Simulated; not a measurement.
# C2H7NOSi: one molecule under many settings

How do the results and run time of C2H7NOSi respond when the settings are drawn wide?

Method: the settings change from run to run; program: unnamed code, Gaussian basis.

## 1. The relaxed structure

The structure was relaxed beforehand with PBE0-D4 in a triple-zeta def2 set.

SMILES `NCC1O[SiH2]1`, 12 atoms, charge 0, spin multiplicity 1.

Atoms are counted from 1 here; the program's logs count them from 0.

Bond lengths: N1–C2 1.452 Å, N1–H6 1.014 Å, N1–H7 1.013 Å, C2–C3 1.505 Å, C2–H8 1.095 Å, C2–H9 1.095 Å, C3–O4 1.481 Å, C3–Si5 1.811 Å, C3–H10 1.092 Å, O4–Si5 1.663 Å, Si5–H11 1.480 Å, Si5–H12 1.480 Å. Angles: C2–N1–H6 109.1°, C2–N1–H7 110.4°, H6–N1–H7 106.6°, N1–C2–C3 114.6°, N1–C2–H8 108.0°, N1–C2–H9 109.0°, C3–C2–H8 109.6°, C3–C2–H9 108.7°, H8–C2–H9 106.6°, C2–C3–O4 113.0°, C2–C3–Si5 125.1°, C2–C3–H10 114.0°, O4–C3–Si5 59.7°, O4–C3–H10 110.7°, Si5–C3–H10 119.1°, C3–O4–Si5 70.1°, C3–Si5–O4 50.2°, C3–Si5–H11 121.6° and more.

## 2. SVWN5/def2-SVP

Options: a grid of angular degree 23, the search for lower states set to full.

Input file in.yaml:

```yaml
crystal:
  periodic: [false, false, false]
  atoms:
    - {symbol: N, position_ang: [-1.362491, -0.745771, 1.380079]}
    - {symbol: C, position_ang: [-0.089339, -0.824654, 0.685455]}
    - {symbol: C, position_ang: [0.379118, 0.474069, 0.086390]}
    - {symbol: O, position_ang: [-0.509164, 0.967991, -0.990926]}
    - {symbol: Si, position_ang: [1.010434, 0.674788, -1.599584]}
    - {symbol: H, position_ang: [-2.059959, -0.362517, 0.751951]}
    - {symbol: H, position_ang: [-1.297147, -0.107436, 2.164578]}
    - {symbol: H, position_ang: [-0.179628, -1.580838, -0.100877]}
    - {symbol: H, position_ang: [0.674837, -1.186578, 1.380926]}
    - {symbol: H, position_ang: [0.566887, 1.259865, 0.821732]}
    - {symbol: H, position_ang: [1.148724, -0.477901, -2.516861]}
    - {symbol: H, position_ang: [1.794724, 1.853680, -2.028960]}
basis:
  gaussian: {orbitals: def2-SVP, final_grid: {core_spheres: 8, valence_spheres: 7, degree: 23}}
hamiltonian: {xc: {name: SVWN5}}
scf: {lower_state_search: full}
output: {forces: true}
```

Run with:

```
$ dft run in.yaml --threads 4 --pin off --events-out ev --progress --plain --max-ram 10444MiB
```

Output, cut to the lines that bear on the results:

```text
Functional definition: SVWN5
  name "SVWN5"
  cite "Dirac, Proc. Camb. Phil. Soc. 26, 376 (1930) doi:10.1017/S0305004100016108"
  cite "Slater, Phys. Rev. 81, 385 (1951) doi:10.1103/PhysRev.81.385"
  cite "Vosko, Wilk & Nusair, Can. J. Phys. 58, 1200 (1980) doi:10.1139/p80-159"
[...]
1233 factors; their error is unknown
[...]
mean field -13516.52934943 eV, -496.7232917589 hartree, gradient 4.0e-5 eV, S^2 0.000000; 0 other end points of the search recorded, 0 dependent functions left out
[...]
reference -13516.52938731 eV, -496.7232931509 hartree; 24, 24 occupied and 85, 85 virtual orbitals, 1233 factors
Total energy: -13516.52938731 eV, -496.7232931509 hartree
Atom 0 at    -1.362491    -0.745771     1.380079 Å, force     0.751482    -0.608568    -0.297244 eV/Å
Atom 1 at    -0.089339    -0.824654     0.685455 Å, force    -0.703013     0.723455     0.221835 eV/Å
Atom 2 at     0.379118     0.474069     0.086390 Å, force    -0.614293    -0.481865    -0.312208 eV/Å
Atom 3 at    -0.509164     0.967991    -0.990926 Å, force    -0.601128    -0.034674     0.635268 eV/Å
Atom 4 at     1.010434     0.674788    -1.599584 Å, force     0.711132    -0.106212    -0.435558 eV/Å
Atom 5 at    -2.059959    -0.362517     0.751951 Å, force    -0.462583     0.274926    -0.482318 eV/Å
Atom 6 at    -1.297147    -0.107436     2.164578 Å, force     0.036607     0.427622     0.550814 eV/Å
Atom 7 at    -0.179628    -1.580838    -0.100877 Å, force     0.017465    -0.448965    -0.489007 eV/Å
Atom 8 at     0.674837    -1.186578     1.380926 Å, force     0.478789    -0.228756     0.361313 eV/Å
Atom 9 at     0.566887     1.259865     0.821732 Å, force     0.178958     0.496116     0.494678 eV/Å
Atom 10 at     1.148724    -0.477901    -2.516861 Å, force     0.021743    -0.304348    -0.183159 eV/Å
Atom 11 at     1.794724     1.853680    -2.028960 Å, force     0.184842     0.291269    -0.064413 eV/Å
Dipole moment:     0.313675     0.126927    -0.001111 e Å
```

It took 0.25 s on 4 threads of AMD EPYC 9R45, shared host.

Largest force 1.033 eV/Å, dipole 1.63 D.

## 3. PBE-QIDH/def2-mTZVPP

Set apart from the defaults: the search for lower states set to full.

Changes to in.yaml since step 2:

```diff
@@ -16,5 +16,4 @@
 basis:
-  gaussian: {orbitals: def2-SVP, final_grid: {core_spheres: 8, valence_spheres: 7, degree: 23}}
-hamiltonian: {xc: {name: SVWN5}}
+  gaussian: {orbitals: def2-mTZVPP}
+hamiltonian: {xc: {name: PBE-QIDH}}
 scf: {lower_state_search: full}
-output: {forces: true}
```

Same command.

Output, cut to the lines that bear on the results:

```text
Functional definition: PBE-QIDH
  name "PBE-QIDH"
  cite "Brémond, Sancho-García, Pérez-Jiménez & Adamo, J. Chem. Phys. 141, 031101 (2014) doi:10.1063/1.4890314"
  cite "Perdew, Burke & Ernzerhof, Phys. Rev. Lett. 77, 3865 (1996) doi:10.1103/PhysRevLett.77.3865"
[...]
1370 factors; integrals over basis functions are off by at most 9.4e-4 eV
[...]
mean field -13581.81225062 eV, -499.1223941274 hartree, gradient 4.8e-6 eV, S^2 0.000000; 0 other end points of the search recorded, 0 dependent functions left out
9 core orbitals not correlated: weight in the atoms' cores, before any rotation towards them, 1.000 or more for the frozen orbitals, at most 0.000 for the correlated occupied ones
reference -13581.81226245 eV, -499.1223945620 hartree; 15, 15 occupied and 124, 124 virtual orbitals, 1370 factors
second order -24.45389726 eV of doubles, -0.00000000 eV of singles
Total energy: -13589.96356154 eV, -499.4219492783 hartree
```

Wall time 0.95 s (4 threads of AMD EPYC 9R45, shared host); peak memory 0.36 GiB.

## 4. r2SCAN50/x2c-TZVPPall

This run has atoms shaken by 0.08 Å, a point charge of 2.00 e beside it, D3(BJ) dispersion, relativity set to scalar, high accuracy.

Input file in.yaml:

```yaml
crystal:
  periodic: [false, false, false]
  atoms:
    - {symbol: N, position_ang: [-1.525498, -0.611869, 1.342741]}
    - {symbol: C, position_ang: [-0.063503, -0.859166, 0.796158]}
    - {symbol: C, position_ang: [0.429743, 0.418682, 0.141132]}
    - {symbol: O, position_ang: [-0.451376, 0.991953, -1.165121]}
    - {symbol: Si, position_ang: [0.945889, 0.759692, -1.518721]}
    - {symbol: H, position_ang: [-1.934025, -0.207715, 0.731318]}
    - {symbol: H, position_ang: [-1.204285, -0.043036, 2.113963]}
    - {symbol: H, position_ang: [-0.172950, -1.555850, -0.192260]}
    - {symbol: H, position_ang: [0.725259, -1.191832, 1.382951]}
    - {symbol: H, position_ang: [0.706663, 1.321978, 0.846377]}
    - {symbol: H, position_ang: [1.152310, -0.538816, -2.511220]}
    - {symbol: H, position_ang: [1.694395, 1.575011, -1.991098]}
basis:
  gaussian: {orbitals: x2c-TZVPPall, point_charges: [{charge: 2.00, position_ang: [5.627, -0.419, -0.608]}]}
hamiltonian: {xc: {name: r2SCAN50}, dispersion: d3bj, pseudopotentials: {relativity: scalar}}
accuracy: high
output: {forces: true}
```

Same command.

Output, cut to the lines that bear on the results:

```text
Warning: the engine holds no damping parameters fitted to this dispersion correction and functional, so the run takes those fitted to r2scan50 beside the three-body term, which d3bj leaves out (hamiltonian.dispersion, under Limitations)
Functional definition: r2SCAN50
  name "r2SCAN50"
  cite "Bursch, Neugebauer, Ehlert & Grimme, J. Chem. Phys. 156, 134105 (2022) doi:10.1063/5.0086040"
  cite "Furness, Kaplan, Ning, Perdew & Sun, J. Phys. Chem. Lett. 11, 8208 (2020) doi:10.1021/acs.jpclett.0c02405"
  cite "Furness, Kaplan, Ning, Perdew & Sun, J. Phys. Chem. Lett. 11, 9248 (2020) doi:10.1021/acs.jpclett.0c03077"
  parent r2scan
[...]
4741 factors; integrals over basis functions are off by at most 3.5e-8 eV
[...]
mean field -13614.08729990 eV, -500.3084803116 hartree, gradient 8.3e-8 eV, S^2 0.000000; 0 other end points of the search recorded, 0 dependent functions left out
[...]
reference -13614.08730048 eV, -500.3084803328 hartree; 24, 24 occupied and 240, 240 virtual orbitals, 4741 factors
[...]
Atom 1 at    -0.063503    -0.859166     0.796158 Å, force    -4.579900     0.789116    -6.167645 eV/Å
Atom 2 at     0.429743     0.418682     0.141132 Å, force     0.819482     2.411319     1.246226 eV/Å
Atom 3 at    -0.451376     0.991953    -1.165121 Å, force    -6.630968     0.758168     4.577079 eV/Å
Atom 4 at     0.945889     0.759692    -1.518721 Å, force     1.615067   -10.101460    -1.516401 eV/Å
Atom 5 at    -1.934025    -0.207715     0.731318 Å, force    -6.483862     6.858490    -9.522185 eV/Å
Atom 6 at    -1.204285    -0.043036     2.113963 Å, force    -1.657218     0.291974    -0.106118 eV/Å
Atom 7 at    -0.172950    -1.555850    -0.192260 Å, force     0.254963     1.123663     2.955700 eV/Å
Atom 8 at     0.725259    -1.191832     1.382951 Å, force     0.481617    -0.854992     1.724462 eV/Å
Atom 9 at     0.706663     1.321978     0.846377 Å, force    -1.431386    -1.809156    -1.416000 eV/Å
Atom 10 at     1.152310    -0.538816    -2.511220 Å, force     0.120614     1.423244     1.317467 eV/Å
Atom 11 at     1.694395     1.575011    -1.991098 Å, force     6.042910     6.762985    -3.126037 eV/Å
Dipole moment:     0.025465     0.315559     0.289745 e Å
```

Run time: 9.5 s. Hardware: 4 threads of AMD EPYC 9R45, shared host; peak memory 2.2 GiB.

Largest force 17.123 eV/Å, dipole 2.06 D.

## 5. PBE0/def2-SVPD

Options: charge +1, multiplicity 2, a point charge of 1.00 e beside it, D4 dispersion, the search for lower states set to off.

Input file in.yaml:

```yaml
crystal:
  periodic: [false, false, false]
  atoms:
    - {symbol: N, position_ang: [-1.362491, -0.745771, 1.380079]}
    - {symbol: C, position_ang: [-0.089339, -0.824654, 0.685455]}
    - {symbol: C, position_ang: [0.379118, 0.474069, 0.086390]}
    - {symbol: O, position_ang: [-0.509164, 0.967991, -0.990926]}
    - {symbol: Si, position_ang: [1.010434, 0.674788, -1.599584]}
    - {symbol: H, position_ang: [-2.059959, -0.362517, 0.751951]}
    - {symbol: H, position_ang: [-1.297147, -0.107436, 2.164578]}
    - {symbol: H, position_ang: [-0.179628, -1.580838, -0.100877]}
    - {symbol: H, position_ang: [0.674837, -1.186578, 1.380926]}
    - {symbol: H, position_ang: [0.566887, 1.259865, 0.821732]}
    - {symbol: H, position_ang: [1.148724, -0.477901, -2.516861]}
    - {symbol: H, position_ang: [1.794724, 1.853680, -2.028960]}
basis:
  gaussian: {orbitals: def2-SVPD, point_charges: [{charge: 1.00, position_ang: [6.491, 0.097, -0.379]}]}
total_charge: 1
magnetization: {spin_polarized: true, initial_magnetization: 1}
hamiltonian: {xc: {name: PBE0}, dispersion: d4}
scf: {lower_state_search: off}
output: {forces: true}
```

The command is unchanged.

Output, cut to the lines that bear on the results:

```text
Functional definition: PBE0
  name "PBE0"
  cite "Adamo & Barone, J. Chem. Phys. 110, 6158 (1999) doi:10.1063/1.478522"
  cite "Perdew, Burke & Ernzerhof, Phys. Rev. Lett. 77, 3865 (1996) doi:10.1103/PhysRevLett.77.3865"
  parent pbe
[...]
1391 factors; their error is unknown
[...]
mean field -13574.71814964 eV, -498.8616907250 hartree, gradient 8.2e-6 eV, S^2 0.756233; 0 other end points of the search recorded, 0 dependent functions left out
[...]
reference -13574.71818574 eV, -498.8616920514 hartree; 24, 23 occupied and 139, 140 virtual orbitals, 1391 factors
Total energy: -13574.89051192 eV, -498.8680249219 hartree
Atom 0 at    -1.362491    -0.745771     1.380079 Å, force     1.836953     2.397914    -1.409310 eV/Å
Atom 1 at    -0.089339    -0.824654     0.685455 Å, force     0.335553    -2.663318     0.273859 eV/Å
[...]
Atom 4 at     1.010434     0.674788    -1.599584 Å, force     0.709152    -0.024232    -2.456077 eV/Å
Atom 5 at    -2.059959    -0.362517     0.751951 Å, force    -1.061337    -0.521644    -0.227020 eV/Å
Atom 6 at    -1.297147    -0.107436     2.164578 Å, force    -0.348417    -0.303363     1.108842 eV/Å
Atom 7 at    -0.179628    -1.580838    -0.100877 Å, force    -0.117705    -0.072893    -0.119418 eV/Å
Atom 8 at     0.674837    -1.186578     1.380926 Å, force     0.071720     0.013483     0.179280 eV/Å
Atom 9 at     0.566887     1.259865     0.821732 Å, force     0.014567     0.192466     0.205394 eV/Å
Atom 10 at     1.148724    -0.477901    -2.516861 Å, force     0.019701    -0.209665     0.244913 eV/Å
Atom 11 at     1.794724     1.853680    -2.028960 Å, force     0.114363     0.047453     0.310984 eV/Å
Dipole moment:    -0.231781    -0.292540     0.629279 e Å
Checks for a lower state left out: stability, starts, cluster_reference, orbital_swaps, neighbouring_geometries, increment
```

Run time: 1.1 s. Hardware: 4 threads of AMD EPYC 9R45, shared host; peak memory 0.46 GiB.

Largest force 3.333 eV/Å, ⟨S²⟩ 0.756.

(Continued in part 2 of 2.)
